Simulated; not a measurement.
# EuZn2Sb2: relaxing cell and atoms

Aim: for EuZn2Sb2, one run (relaxing cell and atoms).

Method: DFT PBEsol+U, scalar-relativistic, plane waves, PAW.

**Experimental background.**

The measurements described here were made on flux-grown single crystals. Single-crystal X-ray diffraction at 173 K gave a = 4.4852 ± 0.0004 Å and c = 7.593 ± 0.001 Å [1]. Another determination by the same technique gave a = 4.4873 ± 0.0005 Å and c = 7.612 ± 0.001 Å [2]. The two differ by 0.019 Å in c, far more than the quoted uncertainties, but by only 0.0021 Å in a. Thermal expansion and zero-point motion make the 173 K cell slightly larger than a static one.

The Eu moments order antiferromagnetically in zero field. Magnetometry places the Néel temperature near 13 K [1] and at 13.3 K [2, 3]. The spin direction is disputed: one study concluded from the magnetic anisotropy that the moments lie parallel and antiparallel to c [1], whereas another took the anisotropy of the low-field susceptibility to show alignment in the ab plane [3]. Calculations of the magnetic anisotropy therefore have no settled experimental reference in these results.

Curie–Weiss fits in the paramagnetic state gave effective moments per Eu of 7.93 ± 0.01 μB between 50 and 300 K [1], 7.95 μB with the field along c [3] and 7.88 μB with the field in the ab plane [2]. All are close to the free-ion value for Eu²⁺.

The magnetisation saturates at 7.2 μB per formula unit at 2 K for fields parallel and perpendicular to c [3], and at 6.59 μB per Eu at 1.72 K for in-plane fields above 3.4 T [2]. These values bracket the 7 μB expected for a half-filled 4f shell. They describe the field-polarised state, not the antiferromagnetic ground state.

A combined Debye–Einstein fit to the heat capacity gave a Debye temperature of 247.68 ± 0.07 K and an electronic coefficient of 0.0043 ± 0.0003 J mol⁻¹ K⁻² [3]. The Debye temperature is a parameter of that model, not a low-temperature elastic limit, and the electronic coefficient is a doubtful measure of the density of states at the Fermi level.

Sources

[1] "Properties of single crystalline AZn2Sb2 (A=Ca,Eu,Yb)" (2012, arXiv:1202.4004)
[2] "Observation of paramagnetic spin-degeneracy lifting in EuZn2Sb2" (2024, arXiv:2407.14481)
[3] "Large unconventional anomalous Hall effect arising from spin chirality within domain walls of an antiferromagnet EuZn$_2$Sb$_2$" (2024, arXiv:2402.05237)

The values used for the comparison:

From “Observation of paramagnetic spin-degeneracy lifting in EuZn2Sb2”, 2024, arxiv:2407.14481, for a bulk crystal of EuZn2Sb2: lattice constant a 4.4873 ± 0.0005 Å.

“Properties of single crystalline AZn2Sb2 (A=Ca,Eu,Yb)”, 2012, arxiv:1202.4004 reports, for a bulk crystal of EuZn2Sb2 at 173 K: lattice constant c 7.593 ± 0.001 Å.

The results are compared with them further down.

## 1. Starting point

Symmetry: P-3m1, No. 164, trigonal system. Conventional cell: a = 4.485 Å, b = 4.485 Å, c = 7.593 Å, α = 90.00°, β = 90.00°, γ = 120.00°. Eu (site symmetry -3m) has 6 Sb at 3.28 Å as nearest neighbours. Zn (site symmetry 3m) is surrounded by 4 Sb at 2.70 to 2.79 Å. Around Sb (site symmetry 3m) lie 4 Zn at 2.70 to 2.79 Å.

Structure file:

```
Eu Zn Sb
1.0
     4.48500    0.00000    0.00000
    -2.24250    3.88412    0.00000
     0.00000    0.00000    7.59300
Eu Zn Sb
1 2 2
Direct
  0.00000 0.00000 0.00000
  0.33333 0.66667 0.63300
  0.66667 0.33333 0.36700
  0.33333 0.66667 0.26500
  0.66667 0.33333 0.73500
```

## 2. Relaxing cell and atoms: EuZn2Sb2, moments +

input.yaml

```yaml
crystal:
  lattice:
    - [4.485, 0.0, 0.0]
    - [-2.2425, 3.884123936, 0.0]
    - [0.0, 0.0, 7.593]
  atoms:
    - { symbol: Eu, position: [0.0, 0.0, 0.0], spin: 7.0 }
    - { symbol: Zn, position: [0.3333333333, 0.6666666667, 0.633] }
    - { symbol: Zn, position: [0.6666666667, 0.3333333333, 0.367] }
    - { symbol: Sb, position: [0.3333333333, 0.6666666667, 0.265] }
    - { symbol: Sb, position: [0.6666666667, 0.3333333333, 0.735] }
magnetization:
  spin_polarized: true
scf:
  occupations: { method: gaussian, width: 0.05 }
output:
  forces: true
  stress: true
  eigenvalues: true
  populations: true
  write_density: true
  write_potential: true
  elf: true
  volumetric_format: npy
kpoints:
  mp_grid: { grid: [9, 9, 6] }
hamiltonian:
  xc: pbesol
  hubbard: [{ species: Eu, l: f, u_eff: 6 }]
relax:
  f_tol: 0.005
  max_steps: 60
  cell: { stress_tol: 0.03 }
```

Command:

```bash
$ dft run input.yaml --threads 2 --pin off --max-ram 6144MiB --backend cpu --events-out ev --progress --plain --runs-dir out
```

Log:

```text
Warning: RAYON_NUM_THREADS=2 ignored (pool sized by the plan → 2); use --threads N
Eu: projections on atomic orbitals take those of the free atom [Kr 4d10] 4f7 5s2 5p6 5d0 6s2, of charge +0.00 (hamiltonian.pseudopotentials.projection_atoms); the dataset's partial waves leave at most 1.0e-3 of an orbital's norm unspanned inside its sphere
Zn: projections on atomic orbitals take those of the free atom [Ar] 3d10 4s2, of charge +0.00 (hamiltonian.pseudopotentials.projection_atoms); the dataset's partial waves leave at most 6.8e-7 of an orbital's norm unspanned inside its sphere
Sb: projections on atomic orbitals take those of the free atom [Kr] 4d10 5s2 5p3, of charge +0.00 (hamiltonian.pseudopotentials.projection_atoms); the dataset's partial waves leave at most 3.6e-6 of an orbital's norm unspanned inside its sphere
Engine: dft, x86_64-unknown-linux-gnu
Pseudopotentials: kind: paw
Pseudopotential: Eu, paw, valence charge 17, recommended cutoff 420 eV (normal), Eu.paw
Pseudopotential: Zn, paw, valence charge 12, recommended cutoff 420 eV (normal), Zn.paw
Pseudopotential: Sb, paw, valence charge 15, recommended cutoff 420 eV (normal), Sb.paw
Functional definition: PBEsol
  exchange = pbesol_x
  correlation = pbesol_c
Crystal: 5 atoms, lattice volume = 132.272 Å³
Basis set: ecut = 420 eV, 2587 PW (Γ), exchange–correlation on 60×60×108 points (8 copies of the dense FFT grid, shifted against one another)
Bands: 47, of which v1, the nominal top of the filled ones, is band 36 counted from 1 (35 counted from 0)
Symmetry: 12 space group operations
Space group: P-3m1 (ITA 164), of the structure as read, at distance tolerance 5.1e-5 Å
Magnetic group: BNS 164.85 (UNI 1315), of the structure as read, at distance tolerance 5.1e-5 Å
k-points: 62 of 486
Non-local potential: Eu, projectors of the file, l = 0: 3, l = 1: 2, l = 2: 2, l = 3: 3
Non-local potential: Zn, projectors of the file, l = 0: 2, l = 1: 2, l = 2: 3, l = 3: 1
Non-local potential: Sb, projectors of the file, l = 0: 2, l = 1: 2, l = 2: 2, l = 3: 2
PAW form: soft (Blöchl's): semilocal exchange-correlation on the pseudo side does not see the compensation charge
PAW frozen core: Eu, regenerated for the run's functional, and the local potential with it (the file was generated under x = pbe(κ = 0.804, μ = 0.2195149727645171), c = pbe(β = 0.06672455060314922))
PAW frozen core: Zn, regenerated for the run's functional, and the local potential with it (the file was generated under x = pbe(κ = 0.804, μ = 0.2195149727645171), c = pbe(β = 0.06672455060314922))
PAW frozen core: Sb, regenerated for the run's functional, and the local potential with it (the file was generated under x = pbe(κ = 0.804, μ = 0.2195149727645171), c = pbe(β = 0.06672455060314922))
PAW one-centre angular grid: Eu, 590 points (default); XC on 64 Gauss nodes
PAW one-centre angular grid: Zn, 590 points (default); XC on 64 Gauss nodes
PAW one-centre angular grid: Sb, 590 points (default); XC on 64 Gauss nodes
Initial density: superposition of atomic densities (chi_scale 0.1, normalization cell)
Starting moments: Σ|m| = 7 μB on 1 of 5 sites
Initial wavefunctions: pseudopotential atomic-orbital guess
Functional: x = pbesol(κ = 0.804, μ = 0.12345679012345678), c = pbesol(β = 0.046)
SCF iter   1: F=—  HF=-28043.666963 eV  |F-HF|=—  |Δ(HF+E_count)|=         —  Δρ=1.79e-1 (↑1.79e-1 ↓1.35e-1)  dr2=7.27e0  dr2_m=2.96e1  M=7.071 μB ∫|m|=7.682 μB  β_m=1.00  ethr=3.10e-3  ⟨swp⟩=7.0  Hψ=24337  notcnv=0  defer=1
preconditioner: auto → Kerker (q_TF=auto, 2.460 Å⁻¹)  [metal: Δε(μ)=0.008 eV  Ē_g=9.949 eV  σ=0.050 eV  W_gap=0.09  n_scr=34 (ndim 8)  ℏωp=22.6 eV  f_vac=0.015  D(μ)=0.90/eV (n_scr^D=2)]
spin=Collinear: Kerker preconditioning applied to the charge; magnetization (m = ρ↑ − ρ↓) channel mixes plain (no charge-response kernel on spin).
[... 91 lines left out ...]
--- Search for a lower minimum behind the relaxation: the rows below count on from the relaxation's ---
[... 2 lines left out ...]
spin=Collinear: Kerker preconditioning applied to the charge; magnetization (m = ρ↑ − ρ↓) channel mixes plain (no charge-response kernel on spin).
[... 11 lines left out ...]
spin-set hold released at iteration 11 (settled: charge residual and site-moment steps within their bounds): the magnetisation degrees of freedom join the quasi-Newton model from the next iteration; the mixer history was flushed
[... 7 lines left out ...]
SCF 1 converged in 18 iterations: F = -28044.542431 eV  dr2 = 6.93e-8
WARN: a single-point calculation of the run's input, under the relaxation's own `scf.mixing.negative_modes` where the relaxation goes by `scf.lower_state_search: light` itself or types `scf.max_iter`, was made at the relaxed geometry, from the atoms, in 18 SCF iterations in all. It converged +0.0 meV from the relaxation's final energy, with moments (6.92, -0.01, -0.01, -0.02, -0.02 Bohr magnetons, atom by atom), which does not count as lower, and the relaxation's result stands. No further magnetic order was relaxed to its end, and one can end lower (see `relax.adjacent_minimum`). It leaves out the search by which a plain single point of the input finds the orbital order of its open f shells, as this run's own SCFs do.
SCF converged after 9 iterations
Magnetization: 6.9888 μB (38.9944 up, 32.0056 down)
Absolute magnetization: 7.2060 μB (∫|ρ↑−ρ↓|, with the PAW one-centre terms)
Spin contamination: 0.0259 ħ² per cell (⟨S²⟩ above its minimum at these occupations)
Per-site moments (μB) at R_I (Å): [(6.92040770171119, 1.3396932323605086), (-0.009276125578487837, 1.1053190109579296), (-0.009276125578488125, 1.1053190109579298), (-0.02343895813593776, 1.1053190109579298), (-0.023438958135938028, 1.1053190109579296)]
Free energy (F): -28044.542431 eV
Harris-Foulkes:  -28044.542431 eV  (|F-HF|=2.18e-11)
Internal energy: -28044.541991 eV  (E = F + TS)
E sigma→0 (E₀):  -28044.542211 eV
Entropy (-TS):   -0.000440 eV (-0.088 meV/atom)
Fermi energy:    9.891848 eV
--- Per-component energies (eV) ---
  E_band       = -291.511367
  E_kinetic    = 1031.357297
  E_local      = -8747.536229  (includes V_loc(G=0)·N_el)
  E_nonlocal   = 2441.247337
  E_hartree    = 3759.017752
  E_xc         = -722.597191
  E_vxc        = -501.237573  (∫ρ·V_xc dr)
  E_hubbard    = 0.107924  (on-site DFT+U / exact-exchange correction)
  E_vhub       = -20.743879  (the Hubbard potential's part of the band-sum identity)
  E_paw        = -18873.573612  (= ΣΔE_a)
  E_vpaw       = -2012.633035  (= ΣTr[D̂ρ^β])
  E_aug_tail   = -0.000727  (compensation charges beyond the density's cutoff)
  E_ewald      = -6935.409799
  E_core_change = 2.845255  (= ΣΔE_core)
  E_smearing   = -0.000440  (= −TS)
  E_closure    = 0.000000  (closes the sum)
  Σ components = -28044.542431   (vs F -28044.542431, Δ=0.00e0)
--- Forces (eV/Å), atoms counted from 1 ---
  atom   1  Eu     0.00000000     0.00000000     0.00000000
  atom   2  Zn     0.00000000     0.00000000     0.00444455
  atom   3  Zn    -0.00000000    -0.00000000    -0.00444455
  atom   4  Sb     0.00000000     0.00000000    -0.00181927
  atom   5  Sb    -0.00000000    -0.00000000     0.00181927
  max |Σ_I F_I| component: 2.78e-17 eV/Å
--- Stress (GPa, compression-positive) ---
       -0.023901       0.000000      -0.000000
       -0.000000      -0.023901       0.000000
       -0.000000       0.000000       0.016825
  P = ⅓ Tr σ = -0.0103 GPa (-0.103 kbar)
--- Band table (eV; the first three rows and the last of 124) ---
[... 4 lines left out ...]
--- Relaxed structure (5 steps of the walk, 5 accepted, 1 SCFs on fresh bases) ---
  F+E_penalty+E_count = -28044.54243126 eV   max|allowed force component| = 4.445e-3 eV/Å   (the final SCF, on the basis selected at the relaxed cell)
  cell:  # Å, volume = 128.5388 Å³
    - [4.466866709118671, 1.0849921554412913e-32, -1.40081201204422e-17]
    - [-2.2334333545593354, 3.8684200454157636, 7.0040600602211e-18]
    - [-2.3715419414526365e-17, 6.45773314922448e-33, 7.438707976478913]
  atoms:
    - { symbol: Eu, position: [-4.120233213125691e-34, -6.755910965959093e-35, 1.827708126934605e-19] }
    - { symbol: Zn, position: [0.33333333333333337, 0.6666666666666667, 0.6368420101188238] }
    - { symbol: Zn, position: [0.6666666666666667, 0.33333333333333337, 0.3631579898811763] }
    - { symbol: Sb, position: [0.33333333333333337, 0.6666666666666667, 0.26537481507320065] }
    - { symbol: Sb, position: [0.6666666666666667, 0.33333333333333337, 0.7346251849267994] }
--- Löwdin populations: 5 sites ---
  site symbol       q [e]    m [muB]
     0     Eu     17.1223     7.1109
     1     Zn     10.8349    -0.0049
     2     Zn     10.8349    -0.0049
     3     Sb     15.8766    -0.0553
     4     Sb     15.8766    -0.0553
  spilling = 0.006403 (of n_electrons = 71.000000)
```

Wall time 8.3 min (2 threads of Intel Xeon Platinum 8488C (Sapphire Rapids), shared host); peak memory 1.2 GiB.

Step by step:

| step | energy from step 1 (eV/cell) | largest force component (eV/Å) | pressure (GPa) | volume (Å³) |
| --- | --- | --- | --- | --- |
| 1 | 0.0000 | 0.1074 | -1.36 | 132.27 |
| 2 | -0.0164 | 0.1421 | 0.49 | 127.71 |
| 3 | -0.0213 | 0.0326 | 0.00 | 128.44 |
| 4 | -0.0215 | 0.0080 | -0.06 | 128.68 |
| 5 | -0.0216 | 0.0043 | -0.01 | 128.54 |
| 6 | -0.0200 | 0.0044 | -0.01 | 128.54 |
| 6 | -0.0200 | 0.0044 | -0.01 | 128.54 |

Step 1 is the start. Step 6 repeats the geometry before it on a plane-wave basis chosen anew for that cell, so its energy need not be comparable with the rows above.

|  | before | after | change |
| --- | --- | --- | --- |
| a (Å) | 4.485 | 4.467 | -0.4 % |
| b (Å) | 4.485 | 4.467 | -0.4 % |
| c (Å) | 7.593 | 7.439 | -2.0 % |
| volume (Å³/atom) | 26.45 | 25.71 | -2.8 % |
| shortest distance (Å) | 2.703 | 2.680 | -0.9 % |
| space group (0.01 Å) | P-3m1 | P-3m1 | same |

The run keeps the 12 symmetry operations of the start, so it could not have lowered the symmetry.

By site:

```
atom  moment in the atom's sphere (μB)  Löwdin electrons
 Eu1                              6.92             17.12
 Zn2                             -0.01             10.84
 Zn3                             -0.01             10.84
 Sb4                             -0.02             15.88
 Sb5                             -0.02             15.88
```

The Löwdin counts miss 0.45 of the 71 electrons, which the atomic orbitals do not span, so they are no charges.

Density in a lattice plane of the grid's cell (edges 4.47 and 7.44 Å, at 0.333 of the third edge), which holds Zn and Sb.

Ten even steps from ' ' (0.03 e/Å³) to '@' (29.76 e/Å³):
```
                            
                            
                            
                  ....      
                ::++==..    
                ..==--..    
                            
                            
                            
                            
                            
                ..++==      
                ::@@##..    
                  ....      
                            
                            
                            
                            
                            
                            
```
Columns run along the first of these edges and rows up along the second, over one cell in 14 and 20 even steps from the bottom left corner. Atoms in the plane (fractional): Zn at (0.67, 0.36), Sb at (0.67, 0.73).

ELF in the same plane.

Values, 12 rows by 8 columns:
```
0.09 0.07 0.06 0.17 0.60 0.68 0.68 0.47
0.41 0.10 0.15 0.54 0.45 0.29 0.33 0.53
0.56 0.26 0.34 0.56 0.27 0.00 0.03 0.38
0.48 0.23 0.28 0.53 0.34 0.10 0.17 0.41
0.28 0.18 0.19 0.36 0.53 0.47 0.49 0.51
0.15 0.14 0.14 0.18 0.23 0.21 0.21 0.23
0.28 0.33 0.32 0.25 0.18 0.02 0.06 0.19
0.48 0.50 0.51 0.38 0.16 0.00 0.02 0.21
0.56 0.54 0.55 0.50 0.24 0.19 0.20 0.30
0.41 0.43 0.43 0.38 0.25 0.19 0.20 0.28
0.09 0.13 0.12 0.09 0.08 0.08 0.08 0.08
0.07 0.18 0.13 0.06 0.15 0.33 0.28 0.10
```
Columns run along the first of these edges and rows up along the second, over one cell in 8 and 12 even steps from the bottom left corner. Atoms in the plane (fractional): Zn at (0.67, 0.36), Sb at (0.67, 0.73).

Both are smooth fields of the valence electrons: close to the nuclei they are not physical.

Spin density (up less down) in a lattice plane of the grid's cell (edges 4.47 and 7.44 Å, at 0.333 of the third edge), which holds Zn and Sb.

Ten even steps from ' ' (-0.01 e/Å³) to '@' (0.03 e/Å³):
```
++##%%##**==----::::::::--==
==++++++====--::..  ....::--
----====----::..        ..::
::--------::..............::
::::::::::::....::::::......
..::::::::......::..::::....
..::::::::........::::......
..::::::::..................
::::::::::::::............::
::::::::::::::::::::::::::::
::::::::::::::::::::::::::::
..::::::::....::::....::::..
....::::........::::::::....
..::::::::..................
::::::::::::::..........::::
::------::::::::::::::::::::
----====------::::::::::::--
==++++++====----::::::------
++##%%%%**==------::------==
++%%@@@@##++==----::::----==
```
Columns run along the first of these edges and rows up along the second, over one cell in 14 and 20 even steps from the bottom left corner. Atoms in the plane (fractional): Zn at (0.67, 0.36), Sb at (0.67, 0.73).

The highest ELF values outside the cores: 0.70 beside Sb, off the lines to its neighbours, 1.4 Å from Sb; 0.57 on the Sb–Zn line, 1.3 Å from Sb.

## 3. Results

| step | volume (Å³/atom) | pressure (GPa) | energy (eV) | gap on the mesh (eV) | moment (μB/cell) | largest site moment (μB) | time |
| --- | --- | --- | --- | --- | --- | --- | --- |
| 2 | 25.71 | 0.0 | -28044.542 | 0.00 | 6.99 | 6.92 | 8.3 min |

| quantity | value |
| --- | --- |
| relaxed cell, step 2 | a = 4.467 Å, b = 4.467 Å, c = 7.439 Å, α = 90.00°, β = 90.00°, γ = 120.00° |

Against the measured lattice constant a of EuZn2Sb2, 4.4873 Å (“Observation of paramagnetic spin-degeneracy lifting in EuZn2Sb2”, 2024, arxiv:2407.14481), the calculated 4.467 Å is off by -0.5 %. 2 values of this kind are on record (4.4852 to 4.4873 Å); this one was drawn at random, those with a stated uncertainty first. Against the measured lattice constant c of EuZn2Sb2, 7.593 Å (173 K; “Properties of single crystalline AZn2Sb2 (A=Ca,Eu,Yb)”, 2012, arxiv:1202.4004), the calculated 7.439 Å is off by -2.0 %. 2 values of this kind are on record (7.593 to 7.612 Å); this one was drawn at random, those with a stated uncertainty first. That is the cell relaxed with PBEsol+U, without thermal expansion or zero-point motion. Other magnetic orders or occupations could lie lower; they were not searched in full. Spin-orbit coupling is left out for Eu, Sb.
